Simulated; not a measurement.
# C6H4F6O2Sn: one molecule under many settings

Aim: run C6H4F6O2Sn under a spread of inputs, and see what each costs and gives.

The runs use an electronic-structure code, Gaussian basis; the settings change from run to run.

## (1) The molecule

The geometry comes from an earlier relaxation with PBE0-D4 in a triple-zeta def2 set; it is a stationary point, not always the lowest conformer. Sn takes a core potential in def2 sets; no spin-orbit term is included.

SMILES `[CH3][Sn-]1[O]C(C(F)(F)F)=CC(C(F)(F)F)=[O+]1`, 19 atoms, charge 0, spin multiplicity 1.

Atoms are counted from 1 here; the program's logs count them from 0.

Bond lengths: C1–Sn2 2.181 Å, C1–H16 1.092 Å, C1–H17 1.093 Å, C1–H18 1.093 Å, Sn2–O3 2.211 Å, Sn2–O15 2.211 Å, O3–C4 1.251 Å, C4–C5 1.540 Å, C4–C9 1.392 Å, C5–F6 1.332 Å, C5–F7 1.331 Å, C5–F8 1.332 Å, C9–C10 1.392 Å, C9–H19 1.077 Å, C10–C11 1.540 Å, C10–O15 1.251 Å, C11–F12 1.331 Å, C11–F13 1.332 Å and more. Angles: Sn2–C1–H16 111.5°, Sn2–C1–H17 109.9°, Sn2–C1–H18 109.9°, H16–C1–H17 108.7°, H16–C1–H18 108.7°, H17–C1–H18 108.1°, C1–Sn2–O3 89.5°, C1–Sn2–O15 89.5°, O3–Sn2–O15 81.7°, Sn2–O3–C4 127.7°, O3–C4–C5 112.8°, O3–C4–C9 128.8°, C5–C4–C9 118.4°, C4–C5–F6 109.7°, C4–C5–F7 109.9°, C4–C5–F8 112.7°, F6–C5–F7 108.3°, F6–C5–F8 108.0° and more.

## (2) PBE0/STO-3G

This run has atoms shaken by 0.15 Å, a point charge of 1.00 e beside it, D3(BJ) with three-body dispersion.

in.yaml

```yaml
crystal:
  periodic: [false, false, false]
  atoms:
    - {symbol: C, position_ang: [-1.568259, -0.540189, 2.396225]}
    - {symbol: Sn, position_ang: [0.801518, -0.060659, 2.768282]}
    - {symbol: O, position_ang: [0.236587, 1.528849, 1.072925]}
    - {symbol: C, position_ang: [0.198285, 1.107323, -0.044870]}
    - {symbol: C, position_ang: [-0.251586, 2.414086, -0.894565]}
    - {symbol: F, position_ang: [-1.371765, 3.162303, -0.258835]}
    - {symbol: F, position_ang: [0.255982, 3.952800, -0.810025]}
    - {symbol: F, position_ang: [-0.538448, 2.353492, -2.077633]}
    - {symbol: C, position_ang: [0.332286, -0.028745, -1.168763]}
    - {symbol: C, position_ang: [1.179286, -0.861468, -0.190773]}
    - {symbol: C, position_ang: [1.159406, -2.135986, -1.472503]}
    - {symbol: F, position_ang: [2.508675, -2.294953, -1.627548]}
    - {symbol: F, position_ang: [0.761382, -1.729678, -2.702659]}
    - {symbol: F, position_ang: [0.439777, -3.068614, -0.903281]}
    - {symbol: O, position_ang: [0.930659, -1.333588, 1.008816]}
    - {symbol: H, position_ang: [-1.841328, -0.911028, 1.209282]}
    - {symbol: H, position_ang: [-1.833387, -0.177506, 3.183840]}
    - {symbol: H, position_ang: [-1.392573, -1.565095, 2.899154]}
    - {symbol: H, position_ang: [0.083486, 0.068930, -2.172207]}
basis:
  gaussian: {orbitals: STO-3G, point_charges: [{charge: 1.00, position_ang: [5.560, -0.575, 0.767]}]}
hamiltonian: {xc: {name: PBE0}, dispersion: d3bjatm}
output: {forces: true}
```

Run with:

```sh
dft run in.yaml --threads 11 --pin off --events-out ev --progress --plain --max-ram 110592MiB --backend cpu
```

The program printed (excerpt; [...] marks lines left out):

```text
Functional definition: PBE0
  name "PBE0"
  cite "Adamo & Barone, J. Chem. Phys. 110, 6158 (1999) doi:10.1063/1.478522"
  cite "Perdew, Burke & Ernzerhof, Phys. Rev. Lett. 77, 3865 (1996) doi:10.1103/PhysRevLett.77.3865"
  parent pbe
[...]
1457 factors; integrals over basis functions are off by at most 4.0e-5 eV
[...]
mean field -188593.57664326 eV, -6930.6861083221 hartree, gradient 2.2e-5 eV, S^2 0.000000; 0 other end points of the search recorded, 0 dependent functions left out
[...]
reference -188593.57666227 eV, -6930.6861090207 hartree; 80, 80 occupied and 21, 21 virtual orbitals, 1457 factors
Total energy: -188594.07111378 eV, -6930.7042797786 hartree
Atom 0 at    -1.568259    -0.540189     2.396225 Å, force     9.545045   -10.440905   -11.164946 eV/Å
Atom 1 at     0.801518    -0.060659     2.768282 Å, force    -3.834669     0.011114    -3.367597 eV/Å
Atom 2 at     0.236587     1.528849     1.072925 Å, force     2.109154    -0.899342    10.472343 eV/Å
Atom 3 at     0.198285     1.107323    -0.044870 Å, force    -2.594122     0.842219   -14.098862 eV/Å
Atom 4 at    -0.251586     2.414086    -0.894565 Å, force    -0.462518    10.185862    10.063753 eV/Å
Atom 5 at    -1.371765     3.162303    -0.258835 Å, force    -2.210108    -4.210667     1.029387 eV/Å
Atom 6 at     0.255982     3.952800    -0.810025 Å, force     3.943772    -3.103772    -0.870445 eV/Å
Atom 7 at    -0.538448     2.353492    -2.077633 Å, force    -1.947346    -2.527122   -11.054899 eV/Å
Atom 8 at     0.332286    -0.028745    -1.168763 Å, force     2.853777     2.273142    14.752533 eV/Å
Atom 9 at     1.179286    -0.861468    -0.190773 Å, force    -5.171440    -2.766609    -9.590442 eV/Å
Atom 10 at     1.159406    -2.135986    -1.472503 Å, force     4.225748     3.610480     2.979806 eV/Å
Atom 11 at     2.508675    -2.294953    -1.627548 Å, force     2.128513    -2.282722    -0.527599 eV/Å
Atom 12 at     0.761382    -1.729678    -2.702659 Å, force    -1.362583     0.011845    -1.081198 eV/Å
Atom 13 at     0.439777    -3.068614    -0.903281 Å, force    -1.796383    -3.545012     0.488323 eV/Å
Atom 14 at     0.930659    -1.333588     1.008816 Å, force     1.376538     1.533125     1.642868 eV/Å
Atom 15 at    -1.841328    -0.911028     1.209282 Å, force     0.047059     2.808145     4.749273 eV/Å
Atom 16 at    -1.833387    -0.177506     3.183840 Å, force    -6.679581     7.245771     9.402201 eV/Å
Atom 17 at    -1.392573    -1.565095     2.899154 Å, force    -0.345489     0.634914    -1.393576 eV/Å
Atom 18 at     0.083486     0.068930    -2.172207 Å, force     0.157504     0.646826    -2.415282 eV/Å
Dipole moment:    -0.008978    -0.497947     0.020884 e Å
```

Wall time 1.9 s (11 threads of AMD EPYC 7R13, shared host); peak memory 1.3 GiB.

Largest force 18.022 eV/Å, dipole 2.39 D.

## (3) r2SCAN50/def2-mTZVP

Options: charge +1, multiplicity 2, coordinates scaled by 1.25, relativity set to none.

in.yaml

```yaml
crystal:
  periodic: [false, false, false]
  atoms:
    - {symbol: C, position_ang: [-1.616609, -0.842363, 3.123497]}
    - {symbol: Sn, position_ang: [0.980279, -0.013242, 3.185756]}
    - {symbol: O, position_ang: [0.388276, 1.901009, 1.281338]}
    - {symbol: C, position_ang: [0.138311, 1.684136, -0.247428]}
    - {symbol: C, position_ang: [-0.516732, 3.265039, -1.128343]}
    - {symbol: F, position_ang: [-1.956183, 3.736383, -0.438395]}
    - {symbol: F, position_ang: [0.577985, 4.505052, -0.953781]}
    - {symbol: F, position_ang: [-0.778696, 3.033141, -2.756625]}
    - {symbol: C, position_ang: [0.389221, 0.250489, -1.200939]}
    - {symbol: C, position_ang: [1.068789, -1.211536, -0.546758]}
    - {symbol: C, position_ang: [1.394624, -2.683540, -1.743129]}
    - {symbol: F, position_ang: [3.013642, -3.065107, -1.743061]}
    - {symbol: F, position_ang: [0.942833, -2.350987, -3.311238]}
    - {symbol: F, position_ang: [0.541869, -4.019384, -1.235037]}
    - {symbol: O, position_ang: [1.489782, -1.523177, 0.927162]}
    - {symbol: H, position_ang: [-2.102868, -0.867329, 1.848278]}
    - {symbol: H, position_ang: [-2.392572, -0.001269, 3.870780]}
    - {symbol: H, position_ang: [-1.718092, -2.097573, 3.654673]}
    - {symbol: H, position_ang: [0.103891, 0.294758, -2.516252]}
basis:
  gaussian: {orbitals: def2-mTZVP}
total_charge: 1
magnetization: {spin_polarized: true, initial_magnetization: 1}
hamiltonian: {xc: {name: r2SCAN50}, pseudopotentials: {relativity: none}}
output: {forces: true}
```

Run with:

```sh
dft run in.yaml --threads 11 --pin off --events-out ev --progress --plain --max-ram 110592MiB --backend cuda --devices 0, --max-vram 75GiB
```

The program printed (excerpt; [...] marks lines left out):

```text
Functional definition: r2SCAN50
  name "r2SCAN50"
  cite "Bursch, Neugebauer, Ehlert & Grimme, J. Chem. Phys. 156, 134105 (2022) doi:10.1063/5.0086040"
  cite "Furness, Kaplan, Ning, Perdew & Sun, J. Phys. Chem. Lett. 11, 8208 (2020) doi:10.1021/acs.jpclett.0c02405"
  cite "Furness, Kaplan, Ning, Perdew & Sun, J. Phys. Chem. Lett. 11, 9248 (2020) doi:10.1021/acs.jpclett.0c03077"
  parent r2scan
[...]
2930 factors; integrals over basis functions are off by at most 1.1e-3 eV
[...]
mean field -32469.71937872 eV, -1193.2401784019 hartree, gradient 2.4e-5 eV, S^2 1.803297; 12 other end points of the search recorded, 0 dependent functions left out
[...]
reference -32469.71939006 eV, -1193.2401788184 hartree; 66, 65 occupied and 258, 259 virtual orbitals, 2930 factors
Total energy: -32469.71939006 eV, -1193.2401788184 hartree
[...]
Atom 9 at     1.068789    -1.211536    -0.546758 Å, force     0.798127    -0.324097     2.900972 eV/Å
Atom 10 at     1.394624    -2.683540    -1.743129 Å, force     0.663678    -2.352298    -1.296644 eV/Å
Atom 11 at     3.013642    -3.065107    -1.743061 Å, force    -7.384508     1.709262    -0.034215 eV/Å
Atom 12 at     0.942833    -2.350987    -3.311238 Å, force     1.986593    -1.373337     7.075873 eV/Å
Atom 13 at     0.541869    -4.019384    -1.235037 Å, force     3.882603     6.049456    -2.344164 eV/Å
Atom 14 at     1.489782    -1.523177     0.927162 Å, force    -2.669000     2.204758    -8.076201 eV/Å
Atom 15 at    -2.102868    -0.867329     1.848278 Å, force     1.809767     0.113219     4.548722 eV/Å
Atom 16 at    -2.392572    -0.001269     3.870780 Å, force     2.877616    -2.934636    -2.676120 eV/Å
Atom 17 at    -1.718092    -2.097573     3.654673 Å, force     0.488533     4.490585    -1.910742 eV/Å
Atom 18 at     0.103891     0.294758    -2.516252 Å, force     1.069082    -0.160825     4.879431 eV/Å
Dipole moment:     0.128279    -0.117224     1.531945 e Å
```

It took 21 s on 1 × H100 with 11 threads of AMD EPYC 7R13, shared host; peak host memory 1.3 GiB.

Largest force 8.788 eV/Å, ⟨S²⟩ 1.803. The spin excess of 1.05 shows a contaminated determinant.

## (4) CAM-B3LYP/def2-TZVP

in.yaml

```yaml
crystal:
  periodic: [false, false, false]
  atoms:
    - {symbol: C, position_ang: [-1.293287, -0.673891, 2.498798]}
    - {symbol: Sn, position_ang: [0.784223, -0.010594, 2.548605]}
    - {symbol: O, position_ang: [0.310621, 1.520807, 1.025070]}
    - {symbol: C, position_ang: [0.110649, 1.347309, -0.197943]}
    - {symbol: C, position_ang: [-0.413386, 2.612031, -0.902674]}
    - {symbol: F, position_ang: [-1.564946, 2.989106, -0.350716]}
    - {symbol: F, position_ang: [0.462388, 3.604042, -0.763025]}
    - {symbol: F, position_ang: [-0.622957, 2.426513, -2.205300]}
    - {symbol: C, position_ang: [0.311377, 0.200391, -0.960752]}
    - {symbol: C, position_ang: [0.855031, -0.969229, -0.437406]}
    - {symbol: C, position_ang: [1.115699, -2.146832, -1.394503]}
    - {symbol: F, position_ang: [2.410913, -2.452086, -1.394449]}
    - {symbol: F, position_ang: [0.754267, -1.880789, -2.648991]}
    - {symbol: F, position_ang: [0.433495, -3.215507, -0.988029]}
    - {symbol: O, position_ang: [1.191825, -1.218542, 0.741730]}
    - {symbol: H, position_ang: [-1.682294, -0.693863, 1.478623]}
    - {symbol: H, position_ang: [-1.914058, -0.001015, 3.096624]}
    - {symbol: H, position_ang: [-1.374474, -1.678058, 2.923738]}
    - {symbol: H, position_ang: [0.083113, 0.235807, -2.013001]}
basis:
  gaussian: {orbitals: def2-TZVP}
hamiltonian: {xc: {name: CAM-B3LYP}}
output: {forces: true}
```

Same command.

The program printed (excerpt; [...] marks lines left out):

```text
Functional definition: CAM-B3LYP
  name "CAM-B3LYP"
  cite "Yanai, Tew & Handy, Chem. Phys. Lett. 393, 51 (2004) doi:10.1016/j.cplett.2004.06.011"
  cite "Iikura, Tsuneda, Yanai & Hirao, J. Chem. Phys. 115, 3540 (2001) doi:10.1063/1.1383587"
  cite "Becke, Phys. Rev. A 38, 3098 (1988) doi:10.1103/PhysRevA.38.3098"
  cite "Lee, Yang & Parr, Phys. Rev. B 37, 785 (1988) doi:10.1103/PhysRevB.37.785"
  cite "Vosko, Wilk & Nusair, Can. J. Phys. 58, 1200 (1980) doi:10.1139/p80-159"
[...]
  # Exact exchange under (alpha + beta erf(omega r))/r, Becke's under what is left of 1/r.
[...]
2926 factors; their error is unknown
627 factors; integrals over basis functions are off by at most 1.2e-5 eV
[...]
mean field -32518.03133215 eV, -1195.0156099432 hartree, gradient 2.9e-5 eV, S^2 0.000000; 0 other end points of the search recorded, 0 dependent functions left out
[...]
Atom 9 at     0.855031    -0.969229    -0.437406 Å, force     0.004530     0.031855     0.014276 eV/Å
Atom 10 at     1.115699    -2.146832    -1.394503 Å, force    -0.016285     0.075476     0.085233 eV/Å
Atom 11 at     2.410913    -2.452086    -1.394449 Å, force     0.080809    -0.027570    -0.011271 eV/Å
Atom 12 at     0.754267    -1.880789    -2.648991 Å, force    -0.019405     0.007591    -0.084262 eV/Å
Atom 13 at     0.433495    -3.215507    -0.988029 Å, force    -0.037715    -0.075995     0.011274 eV/Å
Atom 14 at     1.191825    -1.218542     0.741730 Å, force    -0.058849     0.098252    -0.081627 eV/Å
Atom 15 at    -1.682294    -0.693863     1.478623 Å, force     0.008541    -0.005565     0.080382 eV/Å
Atom 16 at    -1.914058    -0.001015     3.096624 Å, force     0.030185    -0.048768    -0.039928 eV/Å
Atom 17 at    -1.374474    -1.678058     2.923738 Å, force    -0.005904     0.063639    -0.028460 eV/Å
Atom 18 at     0.083113     0.235807    -2.013001 Å, force     0.015782    -0.002866     0.076493 eV/Å
Dipole moment:    -0.048384    -0.040328     0.240100 e Å
```

It took 3.2 s on 1 × H100 with 11 threads of AMD EPYC 7R13, shared host; peak host memory 1.4 GiB.

Largest force 0.141 eV/Å, dipole 1.19 D.

## (5) revPBE/STO-3G

Set apart from the defaults: a point charge of 0.50 e beside it, D3(BJ) dispersion, the search for lower states set to full.

Edit in.yaml of step 4 so:

```diff
@@ -23,4 +23,5 @@
 basis:
-  gaussian: {orbitals: def2-TZVP}
-hamiltonian: {xc: {name: CAM-B3LYP}}
+  gaussian: {orbitals: STO-3G, point_charges: [{charge: 0.50, position_ang: [6.079, 0.634, 0.132]}]}
+hamiltonian: {xc: {name: revPBE}, dispersion: d3bj}
+scf: {lower_state_search: full}
 output: {forces: true}
```

Run with:

```sh
dft run in.yaml --threads 11 --pin off --events-out ev --progress --plain --max-ram 110592MiB --backend cpu
```

The program printed (excerpt; [...] marks lines left out):

```text
Functional definition: revPBE
  name "revPBE"
  cite "Zhang & Yang, Phys. Rev. Lett. 80, 890 (1998) doi:10.1103/PhysRevLett.80.890"
  cite "Perdew, Burke & Ernzerhof, Phys. Rev. Lett. 77, 3865 (1996) doi:10.1103/PhysRevLett.77.3865"
[...]
1469 factors; integrals over basis functions are off by at most 4.2e-5 eV
[...]
mean field -188620.70075025 eV, -6931.6829008688 hartree, gradient 2.3e-5 eV, S^2 0.000000; 1 other end points of the search recorded, 0 dependent functions left out
[...]
reference -188620.70078112 eV, -6931.6829020032 hartree; 80, 80 occupied and 21, 21 virtual orbitals, 1469 factors
Total energy: -188622.04785990 eV, -6931.7324062351 hartree
Atom 0 at    -1.293287    -0.673891     2.498798 Å, force     1.448566     0.469436     0.005566 eV/Å
Atom 1 at     0.784223    -0.010594     2.548605 Å, force    -0.445985     0.022737    -1.517210 eV/Å
[...]
Atom 9 at     0.855031    -0.969229    -0.437406 Å, force    -1.321133     1.868915    -2.510150 eV/Å
Atom 10 at     1.115699    -2.146832    -1.394503 Å, force    -0.569516     1.250535     0.348526 eV/Å
Atom 11 at     2.410913    -2.452086    -1.394449 Å, force     5.342944    -1.032493     0.207146 eV/Å
Atom 12 at     0.754267    -1.880789    -2.648991 Å, force    -1.448064     1.342497    -4.642986 eV/Å
Atom 13 at     0.433495    -3.215507    -0.988029 Å, force    -2.772605    -4.040170     1.863632 eV/Å
Atom 14 at     1.191825    -1.218542     0.741730 Å, force     1.433194    -1.103836     6.253352 eV/Å
Atom 15 at    -1.682294    -0.693863     1.478623 Å, force    -0.300635    -0.052035    -0.425807 eV/Å
Atom 16 at    -1.914058    -0.001015     3.096624 Å, force    -0.362600     0.174442     0.195620 eV/Å
Atom 17 at    -1.374474    -1.678058     2.923738 Å, force    -0.181704    -0.384287     0.138934 eV/Å
Atom 18 at     0.083113     0.235807    -2.013001 Å, force    -0.207815     0.035502    -0.948224 eV/Å
Dipole moment:    -0.105464     0.010780    -0.100615 e Å
```

It took 1.5 s on 11 threads of AMD EPYC 7R13, shared host; peak memory 1.3 GiB.

Largest force 6.510 eV/Å, dipole 0.70 D.

## (6) MP2/def2-mTZVPP

Options: charge -1, multiplicity 2, correlated electrons set to all.

Edit in.yaml of step 5 so:

```diff
@@ -23,5 +23,7 @@
 basis:
-  gaussian: {orbitals: STO-3G, point_charges: [{charge: 0.50, position_ang: [6.079, 0.634, 0.132]}]}
-hamiltonian: {xc: {name: revPBE}, dispersion: d3bj}
-scf: {lower_state_search: full}
+  gaussian: {orbitals: def2-mTZVPP}
+total_charge: -1
+magnetization: {spin_polarized: true, initial_magnetization: 1}
+hamiltonian: {xc: {name: HF}}
+correlation: {method: mp2, electrons: all}
 output: {forces: true}
```

Run with:

```sh
dft run in.yaml --threads 11 --pin off --events-out ev --progress --plain --max-ram 110592MiB --backend cuda --devices 0, --max-vram 75GiB
```

The program printed (excerpt; [...] marks lines left out):

```text
Functional definition: HF
  name "HF"
  cite "Fock, Z. Phys. 61, 126 (1930) doi:10.1007/BF01340294"
  parent pbe
[...]
3357 factors; integrals over basis functions are off by at most 1.2e-3 eV
[...]
mean field -32373.39870658 eV, -1189.7004589891 hartree, gradient 5.5e-6 eV, S^2 0.921923; 2 other end points of the search recorded, 0 dependent functions left out
reference -32373.39870658 eV, -1189.7004589891 hartree; 67, 66 occupied and 295, 296 virtual orbitals, 3357 factors
second order -78.58106334 eV of doubles, -0.00000000 eV of singles
[...]
Total energy: -32451.97976992 eV, -1192.5882598025 hartree
Atom 0 at    -1.293287    -0.673891     2.498798 Å, force    -0.329651    -0.119367     0.131361 eV/Å
Atom 1 at     0.784223    -0.010594     2.548605 Å, force    -0.160579     0.138260    -1.834217 eV/Å
[...]
Atom 9 at     0.855031    -0.969229    -0.437406 Å, force    -1.253513     0.608831    -4.476724 eV/Å
Atom 10 at     1.115699    -2.146832    -1.394503 Å, force    -0.769931     2.682478     1.788636 eV/Å
Atom 11 at     2.410913    -2.452086    -1.394449 Å, force     1.158277    -0.802200    -0.244487 eV/Å
Atom 12 at     0.754267    -1.880789    -2.648991 Å, force    -0.151516    -0.136950    -1.069918 eV/Å
Atom 13 at     0.433495    -3.215507    -0.988029 Å, force    -0.337238    -1.424108     0.057380 eV/Å
Atom 14 at     1.191825    -1.218542     0.741730 Å, force     1.305899    -0.696230     4.561745 eV/Å
Atom 15 at    -1.682294    -0.693863     1.478623 Å, force     0.179176     0.050065     0.073055 eV/Å
Atom 16 at    -1.914058    -0.001015     3.096624 Å, force     0.015342    -0.044280    -0.025310 eV/Å
Atom 17 at    -1.374474    -1.678058     2.923738 Å, force    -0.014538     0.048762    -0.015786 eV/Å
Atom 18 at     0.083113     0.235807    -2.013001 Å, force     0.024298    -0.001001     0.084796 eV/Å
Dipole moment:    -0.067327    -0.064643     0.414960 e Å
```

It took 8 s on 1 × H100 with 11 threads of AMD EPYC 7R13, shared host; peak host memory 3.3 GiB.

Largest force 4.798 eV/Å, ⟨S²⟩ 0.922. The spin excess of 0.17 shows a contaminated determinant.

## (7) r2SCANh/def2-mTZVP

Set apart from the defaults: atoms shaken by 0.08 Å.

in.yaml

```yaml
crystal:
  periodic: [false, false, false]
  atoms:
    - {symbol: C, position_ang: [-1.516437, -0.776236, 2.499675]}
    - {symbol: Sn, position_ang: [0.736825, 0.116528, 2.497245]}
    - {symbol: O, position_ang: [0.222686, 1.577934, 1.035590]}
    - {symbol: C, position_ang: [0.355527, 1.293061, -0.085481]}
    - {symbol: C, position_ang: [-0.589690, 2.556011, -0.952387]}
    - {symbol: F, position_ang: [-1.630089, 2.997968, -0.349957]}
    - {symbol: F, position_ang: [0.369423, 3.680549, -0.713955]}
    - {symbol: F, position_ang: [-0.506785, 2.438799, -2.172454]}
    - {symbol: C, position_ang: [0.435357, 0.245972, -0.923056]}
    - {symbol: C, position_ang: [0.810739, -1.054189, -0.457197]}
    - {symbol: C, position_ang: [1.078778, -2.062545, -1.502995]}
    - {symbol: F, position_ang: [2.391753, -2.397201, -1.446532]}
    - {symbol: F, position_ang: [0.705459, -1.847599, -2.736492]}
    - {symbol: F, position_ang: [0.351584, -3.267381, -0.947941]}
    - {symbol: O, position_ang: [1.271756, -1.232079, 0.864348]}
    - {symbol: H, position_ang: [-1.616319, -0.649320, 1.453152]}
    - {symbol: H, position_ang: [-1.849990, 0.032063, 2.968590]}
    - {symbol: H, position_ang: [-1.405325, -1.801575, 2.935396]}
    - {symbol: H, position_ang: [0.024949, 0.225229, -2.160236]}
basis:
  gaussian: {orbitals: def2-mTZVP}
hamiltonian: {xc: {name: r2SCANh}}
```

Launched as before.

The program printed (excerpt; [...] marks lines left out):

```text
Functional definition: r2SCANh
  name "r2SCANh"
  cite "Bursch, Neugebauer, Ehlert & Grimme, J. Chem. Phys. 156, 134105 (2022) doi:10.1063/5.0086040"
  cite "Furness, Kaplan, Ning, Perdew & Sun, J. Phys. Chem. Lett. 11, 8208 (2020) doi:10.1021/acs.jpclett.0c02405"
  cite "Furness, Kaplan, Ning, Perdew & Sun, J. Phys. Chem. Lett. 11, 9248 (2020) doi:10.1021/acs.jpclett.0c03077"
  parent r2scan
[...]
2819 factors; their error is unknown
[...]
mean field -32508.27183114 eV, -1194.6569548962 hartree, gradient 1.0e-5 eV, S^2 0.000000; 1 other end points of the search recorded, 0 dependent functions left out
reference -32508.27184426 eV, -1194.6569553784 hartree; 66, 66 occupied and 258, 258 virtual orbitals, 2819 factors
Total energy: -32508.27184426 eV, -1194.6569553784 hartree
```

Wall time 2.6 s (1 × H100 with 11 threads of AMD EPYC 7R13, shared host); peak host memory 1.3 GiB.

(Part 1 of 2 ends here.)
